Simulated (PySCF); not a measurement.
**TMS-CH2F: NMR shifts in gas and solvents**

Aim: compute the NMR shifts of TMS-CH2F (`C[Si](C)(C)CF`), and see what a dielectric continuum does where one was used.

Programs: PySCF 2.14.0, with density-fitted response routines of our own. Each step states its level of theory. These are calculated values for one molecule, in the gas phase or a continuum, unless marked as measured. Atoms are numbered from 0 throughout.

**What was measured.**

From G. Saielli, R. Bini, A. Bagno, Computational 19F NMR. 2. Organic compounds, RSC Adv. 2014, ESI (exp. from Berger-Braun-Kalinowski 1994 and Everett 1995): 19F shift of F5 against CFCl3 (phase not stated) -277 ppm.

The runs below are set against these values where they give the same quantity.

## 1. The starting structure

17 atoms, charge 0, multiplicity 1; geometry from: GFN2-xTB. The atoms were then displaced at random by about 0.01 Å, so the start is not that level's minimum.

Bonds of the start (Å): C0–Si1 1.88, Si1–C2 1.90, Si1–C3 1.92, Si1–C4 1.93, C4–F5 1.40, C0–H6 1.09, C0–H7 1.07, C0–H8 1.13, C2–H9 1.11, C2–H10 1.09, C2–H11 1.09, C3–H12 1.12, C3–H13 1.05, C3–H14 1.07, C4–H15 1.10, C4–H16 1.07.

## 2. Relaxing the molecule at PBE0-D3(BJ)/def2-TZVP

The job: settings as JSON, then the geometry in Å.

```
{"job": {"xc": "PBE0", "basis": "def2-TZVP", "d3": "d3bj", "grid": 2, "shake": 0.01, "kind": "geom"}, "charge": 0, "multiplicity": 1}
C     -0.953120     0.637230    -1.507530
Si     0.038410    -0.001200    -0.045110
C      1.113230     1.375090     0.692950
C      1.120020    -1.507350    -0.554540
C     -1.191580    -0.596160     1.311840
F     -1.990990     0.466550     1.735400
H     -0.319910     1.068540    -2.285150
H     -1.561210    -0.113570    -1.970120
H     -1.648580     1.458920    -1.173730
H      1.742150     1.002810     1.529180
H      0.514410     2.184360     1.100030
H      1.808940     1.798470    -0.036530
H      0.435460    -2.316410    -0.911730
H      1.754440    -1.251400    -1.346540
H      1.676500    -1.894810     0.277310
H     -0.685300    -0.943590     2.226790
H     -1.869360    -1.355650     0.967650
```

Started as:

```console
> OMP_NUM_THREADS=1 python probes_run.py task.json out
```

One launch serves the whole session: the jobs run in the order shown.

Standard output:

```text
step   0  E = -548.11540403  max force = 0.049596
step   1  E = -548.12011791  max force = 0.004753
step   2  E = -548.12083363  max force = 0.001567
step   3  E = -548.12102305  max force = 0.001384
step   4  E = -548.12110295  max force = 0.000705
step   5  E = -548.12112873  max force = 0.000537
step   6  E = -548.12113909  max force = 0.000267
optimisation converged
```

Run time: 3.6 min. Hardware: 1 thread of Arm Neoverse V1, shared host; peak memory 1.3 GiB.

The steps of the relaxation:

| step | energy from step 0 (eV) | largest force component (eV/Å) |
| --- | --- | --- |
| 0 | 0.0000 | 2.5503 |
| 1 | -0.1283 | 0.2444 |
| 2 | -0.1477 | 0.0806 |
| 3 | -0.1529 | 0.0712 |
| 4 | -0.1551 | 0.0363 |
| 5 | -0.1558 | 0.0276 |
| 6 | -0.1561 | 0.0137 |

Distances of close pairs at the start and the end, largest changes first:

```csv
bond,before (Å),after (Å),change (Å)
Si1–C3,1.923,1.874,-0.049
C3–H13,1.047,1.094,+0.047
C0–H8,1.127,1.093,-0.034
Si1–C4,1.926,1.900,-0.026
Si1–C2,1.896,1.870,-0.025
C3–H12,1.118,1.093,-0.025
C0–H7,1.071,1.093,+0.022
C4–H16,1.075,1.096,+0.022
```

The final coordinates are the input of the step that follows.

```
                         at the end point                value
rotational constants (GHz, main isotopes)  3.076, 1.861, 1.854
                        dipole moment (D)                 1.87
```

## 3. Nuclear shieldings: PBE0/pcSseg-2

The job: settings as JSON, then the geometry in Å.

```
{"job": {"kind": "nmr", "xc": "PBE0", "basis": "pcSseg-2"}, "charge": 0, "multiplicity": 1}
C     -1.108195     1.042469    -1.100651
Si     0.028434     0.006421    -0.037784
C      1.423264     1.051180     0.641217
C      0.695992    -1.456262    -1.000563
C     -0.976819    -0.687256     1.417066
F     -1.581716     0.351822     2.130177
H     -0.553395     1.538204    -1.901620
H     -1.887404     0.429937    -1.561839
H     -1.597694     1.813916    -0.501356
H      2.121492     0.449018     1.228128
H      1.031910     1.839293     1.289555
H      1.986543     1.528122    -0.164982
H     -0.112856    -2.076399    -1.395832
H      1.297216    -1.116054    -1.848276
H      1.333070    -2.089489    -0.377364
H     -0.346533    -1.247543     2.117215
H     -1.770081    -1.363360     1.077658
```

With the program's defaults for keys left out, this is: GIAO PBE0/pcSseg-2 NMR shielding, non-relativistic, gas phase.

Standard output:

```text
coarse grid: 13880 points
cycle   1  E = -548.0176075796  dE =  2.124e-01  |g| = 6.666e-01  |ddm| = 2.643e+00
cycle   2  E = -547.9748199759  dE =  4.279e-02  |g| = 8.379e-01  |ddm| = 9.457e-01
cycle   3  E = -548.1102828601  dE = -1.355e-01  |g| = 1.063e-01  |ddm| = 5.585e-01
cycle   4  E = -548.1119876779  dE = -1.705e-03  |g| = 3.259e-02  |ddm| = 6.575e-02
cycle   5  E = -548.1121894488  dE = -2.018e-04  |g| = 5.114e-03  |ddm| = 2.254e-02
cycle   6  E = -548.1121942266  dE = -4.778e-06  |g| = 1.684e-03  |ddm| = 4.788e-03
final grid: 127456 points
cycle   7  E = -548.1172168246  dE = -1.180e-04  |g| = 8.924e-03  |ddm| = 3.407e-02
cycle   8  E = -548.1172103817  dE =  6.443e-06  |g| = 1.062e-02  |ddm| = 1.116e-02
cycle   9  E = -548.1172354193  dE = -2.504e-05  |g| = 1.167e-03  |ddm| = 6.130e-03
cycle  10  E = -548.1172355896  dE = -1.703e-07  |g| = 4.548e-04  |ddm| = 9.417e-04
cycle  11  E = -548.1172356207  dE = -3.106e-08  |g| = 5.671e-05  |ddm| = 2.329e-04
cycle  12  E = -548.1172356213  dE = -5.612e-10  |g| = 2.577e-05  |ddm| = 5.314e-05
converged SCF energy = -548.1172356213

GIAO shielding tensors (ppm)
atom      isotropic    diamagn.    paramagn.     s11        s22        s33       span
  0 C      190.054     246.564     -56.511    184.214    188.704    197.242     13.028
  1 Si     344.490     879.619    -535.129    330.146    339.975    363.349     33.203
  2 C      189.622     246.547     -56.925    183.443    188.701    196.721     13.277
  3 C      190.308     247.471     -57.163    185.686    190.920    194.317      8.631
  4 C      101.200     243.551    -142.352     51.089     76.879    175.630    124.541
  5 F      473.485     467.044       6.441    425.519    471.129    523.809     98.289
  6 H       31.566      31.056       0.509     27.464     29.121     38.112     10.648
  7 H       31.544      30.993       0.551     27.416     28.542     38.675     11.259
  8 H       31.011      30.693       0.318     26.718     28.944     37.372     10.654
  9 H       31.548      31.034       0.514     27.452     28.538     38.653     11.201
 10 H       31.036      30.710       0.327     26.797     28.922     37.389     10.592
 11 H       31.560      31.037       0.523     27.450     29.117     38.113     10.663
 12 H       31.669      31.305       0.364     27.335     29.081     38.590     11.255
 13 H       31.486      31.160       0.326     27.561     28.907     37.989     10.427
 14 H       31.668      31.276       0.392     27.367     29.087     38.552     11.185
 15 H       27.058      30.727      -3.668     22.956     27.738     30.481      7.526
 16 H       27.080      30.727      -3.647     22.819     27.807     30.613      7.794
```

It took 68 s on 1 thread of Arm Neoverse V1, shared host; peak memory 1.9 GiB.

The references, computed at this level on geometries of the same kind, shield at (ppm): 1H TMS 31.52, 13C TMS 186.0, 29Si TMS 342.2, 19F CFCl3 174.3. Their shielding less the atom's gives the shift. The references are single molecules in the gas phase, so shifts against H2O, NH3, PH3, H3PO4 or CFCl3 are not on the usual liquid scales and can be off by tens of ppm. Atoms listed in one row are averaged.

| atoms | environment | σ (ppm) | δ (ppm) | measured |
| --- | --- | --- | --- | --- |
| C4 | sp3 CH2 bonded to F and Si | 101.2 | 84.8 | – |
| C0, C2, C3 | methyl carbon bonded to Si | 190.0 | -4.0 | – |
| H15, H16 | hydrogen on an sp3 CH2 bonded to F and Si | 27.07 | 4.45 | – |
| H6, H7, H8, H9, H10 and 4 more | hydrogen on a methyl carbon bonded to Si | 31.45 | 0.07 | – |
| Si1 | silicon bonded to 4 C | 344.5 | -2.3 | – |
| F5 | fluorine on an sp3 carbon | 473.5 | -299.2 | -277.0 |

Sources of the measured values: G. Saielli, R. Bini, A. Bagno, Computational 19F NMR. 2. Organic compounds, RSC Adv. 2014, ESI (exp. from Berger-Braun-Kalinowski 1994 and Everett 1995), against CFCl3.

The run also stored atomic charges by several schemes (e):

```csv
atoms,Mulliken,IAO,Hirshfeld,ESP fit
"C0, C2, C3",-0.28,-0.75,-0.22,-0.74
Si1,0.56,1.13,0.40,0.96
C4,0.08,-0.26,-0.08,-0.11
F5,-0.32,-0.34,-0.13,-0.25
```

Mayer bond orders: C0–Si1 0.96, Si1–C2 0.96, Si1–C3 0.95, Si1–C4 0.92, C4–F5 0.84.

## 4. NMR shieldings: KT3/pcSseg-2

Settings changed since step 3:

```diff
@@ -1,2 +1,2 @@
-{"job": {"kind": "nmr", "xc": "PBE0", "basis": "pcSseg-2"}, "charge": 0, "multiplicity": 1}
+{"job": {"kind": "nmr", "xc": "KT3", "basis": "pcSseg-2", "pop": false}, "charge": 0, "multiplicity": 1}
 C     -1.108195     1.042469    -1.100651
```

Level: GIAO KT3/pcSseg-2 NMR shielding, non-relativistic, gas phase.

Standard output:

```text
coarse grid: 13880 points
cycle   1  E = -554.4034453308  dE =  1.659e-01  |g| = 8.887e-01  |ddm| = 2.606e+00
cycle   2  E = -554.1134714656  dE =  2.900e-01  |g| = 1.480e+00  |ddm| = 2.064e+00
cycle   3  E = -554.5712432706  dE = -4.578e-01  |g| = 2.159e-01  |ddm| = 1.568e+00
cycle   4  E = -554.5795052439  dE = -8.262e-03  |g| = 5.940e-02  |ddm| = 1.645e-01
cycle   5  E = -554.5801930938  dE = -6.878e-04  |g| = 1.188e-02  |ddm| = 4.598e-02
cycle   6  E = -554.5802253694  dE = -3.228e-05  |g| = 4.730e-03  |ddm| = 1.478e-02
cycle   7  E = -554.5802305062  dE = -5.137e-06  |g| = 9.010e-04  |ddm| = 4.933e-03
final grid: 127456 points
cycle   8  E = -554.5975550115  dE = -4.336e-04  |g| = 2.051e-02  |ddm| = 8.420e-02
cycle   9  E = -554.5974435412  dE =  1.115e-04  |g| = 3.255e-02  |ddm| = 3.176e-02
cycle  10  E = -554.5975985360  dE = -1.550e-04  |g| = 4.966e-03  |ddm| = 2.404e-02
cycle  11  E = -554.5976020408  dE = -3.505e-06  |g| = 8.935e-04  |ddm| = 3.293e-03
cycle  12  E = -554.5976022483  dE = -2.075e-07  |g| = 2.386e-04  |ddm| = 1.099e-03
cycle  13  E = -554.5976022611  dE = -1.280e-08  |g| = 6.369e-05  |ddm| = 2.130e-04
cycle  14  E = -554.5976022623  dE = -1.140e-09  |g| = 1.133e-05  |ddm| = 7.246e-05
cycle  15  E = -554.5976022623  dE = -2.808e-11  |g| = 3.397e-06  |ddm| = 1.038e-05
converged SCF energy = -554.5976022623

GIAO shielding tensors (ppm)
atom      isotropic    diamagn.    paramagn.     s11        s22        s33       span
  0 C      187.069     245.279     -58.210    181.086    185.970    194.151     13.064
  1 Si     362.639     882.637    -519.998    349.201    357.462    381.254     32.053
  2 C      186.656     245.278     -58.622    180.354    185.936    193.677     13.323
  3 C      187.344     246.310     -58.965    182.537    187.797    191.698      9.161
  4 C       98.939     243.198    -144.259     48.991     75.174    172.651    123.661
  5 F      453.944     468.308     -14.363    417.097    448.868    495.868     78.771
  6 H       31.687      30.943       0.744     27.761     29.386     37.914     10.153
  7 H       31.650      30.890       0.760     27.702     28.768     38.481     10.779
  8 H       31.113      30.622       0.491     26.987     29.160     37.192     10.205
  9 H       31.654      30.927       0.726     27.738     28.765     38.459     10.721
 10 H       31.139      30.640       0.498     27.069     29.134     37.213     10.144
 11 H       31.679      30.923       0.757     27.743     29.379     37.916     10.172
 12 H       31.772      31.222       0.550     27.616     29.295     38.405     10.789
 13 H       31.601      31.076       0.526     27.864     29.142     37.798      9.934
 14 H       31.770      31.190       0.580     27.646     29.300     38.364     10.718
 15 H       27.085      30.729      -3.644     22.922     27.753     30.579      7.656
 16 H       27.104      30.729      -3.626     22.787     27.814     30.711      7.923
```

Run time: 96 s. Hardware: 1 thread of Arm Neoverse V1, shared host; peak memory 1.4 GiB.

Key values: δ C4 84.3, C0 -3.8, Si1 -3.3, F5 -308.5, H15 4.54, H6 0.07 ppm (means over like atoms).

## 5. Nuclear shieldings: wB97X-D/pcSseg-2

Settings changed since step 4:

```diff
@@ -1,2 +1,2 @@
-{"job": {"kind": "nmr", "xc": "KT3", "basis": "pcSseg-2", "pop": false}, "charge": 0, "multiplicity": 1}
+{"job": {"kind": "nmr", "xc": "wB97X-D", "basis": "pcSseg-2", "pop": false}, "charge": 0, "multiplicity": 1}
 C     -1.108195     1.042469    -1.100651
```

With the program's defaults for keys left out, this is: GIAO wB97X-D/pcSseg-2 NMR shielding, non-relativistic, gas phase.

Standard output:

```text
coarse grid: 13880 points
cycle   1  E = -548.3786880735  dE =  3.400e-01  |g| = 5.960e-01  |ddm| = 2.630e+00
cycle   2  E = -548.3869242883  dE = -8.236e-03  |g| = 6.319e-01  |ddm| = 6.319e-01
cycle   3  E = -548.4469604441  dE = -6.004e-02  |g| = 7.071e-02  |ddm| = 3.086e-01
cycle   4  E = -548.4477437903  dE = -7.833e-04  |g| = 2.623e-02  |ddm| = 4.683e-02
cycle   5  E = -548.4478910138  dE = -1.472e-04  |g| = 4.008e-03  |ddm| = 2.346e-02
cycle   6  E = -548.4478948750  dE = -3.861e-06  |g| = 8.789e-04  |ddm| = 4.678e-03
final grid: 127456 points
cycle   7  E = -548.4574933230  dE = -3.980e-04  |g| = 1.194e-02  |ddm| = 5.167e-02
cycle   8  E = -548.4574942914  dE = -9.684e-07  |g| = 1.276e-02  |ddm| = 1.235e-02
cycle   9  E = -548.4575177230  dE = -2.343e-05  |g| = 1.172e-03  |ddm| = 5.407e-03
cycle  10  E = -548.4575179150  dE = -1.920e-07  |g| = 5.533e-04  |ddm| = 9.827e-04
cycle  11  E = -548.4575179794  dE = -6.439e-08  |g| = 6.097e-05  |ddm| = 3.888e-04
cycle  12  E = -548.4575179806  dE = -1.261e-09  |g| = 2.033e-05  |ddm| = 9.264e-05
cycle  13  E = -548.4575179808  dE = -1.563e-10  |g| = 6.602e-06  |ddm| = 3.546e-05
converged SCF energy = -548.4575179808

GIAO shielding tensors (ppm)
atom      isotropic    diamagn.    paramagn.     s11        s22        s33       span
  0 C      190.172     246.744     -56.572    184.803    188.759    196.956     12.154
  1 Si     343.396     879.198    -535.802    329.015    338.904    362.268     33.253
  2 C      189.759     246.711     -56.951    184.051    188.771    196.456     12.405
  3 C      190.395     247.564     -57.169    186.092    191.106    193.987      7.895
  4 C      101.878     243.947    -142.069     51.922     77.408    176.305    124.383
  5 F      476.214     467.090       9.125    427.454    473.864    527.325     99.871
  6 H       31.668      31.230       0.438     27.585     29.215     38.203     10.618
  7 H       31.646      31.174       0.473     27.548     28.662     38.729     11.182
  8 H       31.131      30.856       0.275     26.867     29.061     37.464     10.597
  9 H       31.650      31.218       0.432     27.581     28.656     38.712     11.131
 10 H       31.157      30.870       0.287     26.944     29.043     37.483     10.539
 11 H       31.662      31.208       0.454     27.573     29.212     38.202     10.629
 12 H       31.774      31.464       0.310     27.469     29.200     38.652     11.183
 13 H       31.595      31.321       0.274     27.684     29.021     38.080     10.396
 14 H       31.773      31.437       0.337     27.498     29.204     38.618     11.120
 15 H       27.217      30.885      -3.668     23.162     27.862     30.627      7.465
 16 H       27.238      30.886      -3.647     23.029     27.931     30.756      7.727
```

It took 90 s on 1 thread of Arm Neoverse V1, shared host; peak memory 2 GiB.

Key values: δ C4 84.4, C0 -3.8, Si1 -1.9, F5 -291.3, H15 4.41, H6 0.07 ppm (means over like atoms).

(Part 1 of 2 ends here.)
